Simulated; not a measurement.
# ZnCu: candidate structures, part 3 of 3

Aim: relax 2 candidate structures of ZnCu by the same steps and rank them by energy.

DFT PBE, scalar-relativistic, plane waves, PAW. The steps go on from the part before.

## Step 9: Variant: hubbard.sites [{species: Cu, l: d, u_eff: 2.0}], hubbard.double_counting fll

Input file input.yaml:

```yaml
crystal:
  lattice:
    - [1.9149425238, -1.9155365959, 0.0]
    - [1.9149425238, 1.9155365959, 0.0]
    - [0.0, 0.0, 3.5494524851]
  atoms:
    - { symbol: Zn, position: [0.5, 0.5, 0.5] }
    - { symbol: Cu, position: [0.0, 0.0, 0.0] }
basis:
  ecutwfc: 420
kpoints:
  mp_grid: { grid: [22, 22, 14] }
hamiltonian:
  xc: pbe
  hubbard: { sites: [{ species: Cu, l: d, u_eff: 2.0 }], double_counting: fll }
scf:
  occupations: { method: gaussian, width: 0.1 }
output:
  forces: true
  eigenvalues: true
  stress: true
```

On the command line:

```sh
$ dft run input.yaml --threads 1 --pin off --max-ram 2560MiB --backend cpu --events-out ev --progress --plain --runs-dir out
```

What it wrote, cut to the lines that bear on the results:

```text
Warning: RAYON_NUM_THREADS=1 ignored (pool sized by the plan → 1); use --threads N
Zn: projections on atomic orbitals take those of the free atom [Ar] 3d10 4s2, of charge +0.00 (hamiltonian.pseudopotentials.projection_atoms); the dataset's partial waves leave at most 6.8e-7 of an orbital's norm unspanned inside its sphere
[...]
--- Stress (GPa, compression-positive) ---
        0.361493       0.000000       0.000000
        0.000000       0.353059       0.000000
        0.000000       0.000000       0.295628
  P = ⅓ Tr σ = 0.3367 GPa (3.367 kbar)
--- Band table (eV; the first three rows and the last of 1064) ---
  k-point 0: bands = ["-98.4796", "-55.8919", "-55.8294", "-55.8292", "3.9119", "6.1467", "6.2209", "6.9558", "6.9564", "7.1763", "9.6837", "9.8699", "10.8230", "10.8230", "11.0247", "15.2150", "19.9869", "23.7030", "23.7045", "27.9959"]
[...]
Occupation matrices written to <dir>
```

It took 2.2 min on 1 thread of an x86-64 CPU, shared host; peak memory 0.93 GiB.

| run | ending | energy change | pressure (GPa) | gap (eV) | force (eV/Å) | cycles | time |
| --- | --- | --- | --- | --- | --- | --- | --- |
| step 8 | converged | 0 | 0.0 | 0.00 | 0.00 | - | 26 min |
| variant | converged | +82.7 meV/atom (U changed: no physical gain or loss) | 0.3 | 0.00 | 0.00 | 11 | 2.2 min |

Changing the Hubbard U moves the energy by +82.7 meV/atom, and the pressure goes from 0.0 to 0.3 GPa. The U term adds an energy of its own, so the shift says nothing about which run is better.

## Step 10: What came out

What follows sums up all 3 parts. Changes of volume or cell count from the first structure of part 1.

Formation energies count from the elements, computed with the same settings in runs not shown here.

| candidate | start | space group at the end | atoms | volume (Å³/atom) | energy above the lowest (meV/atom) | gap on the mesh (eV) | formation energy (eV/atom) |
| --- | --- | --- | --- | --- | --- | --- | --- |
| A | structure listed in a database for this formula (Pm-3m, No. 221) | Pm-3m | 2 | 13.03 | 0.0 | 0.00 | -0.090 |
| B | structure listed in a database for this formula (Cmmm, No. 65) | P4/mmm | 2 | 13.02 | 2.7 | 0.00 | -0.088 |

**Reading.** A and B end within 2.7 meV/atom of each other, too close to rank at this accuracy. The ranking holds among these candidates alone. Candidate B ended in another space group than at the start: Cmmm to P4/mmm. With -0.09 eV/atom the lowest lies under the elements, which doesn't yet make it stable against other compounds of them.
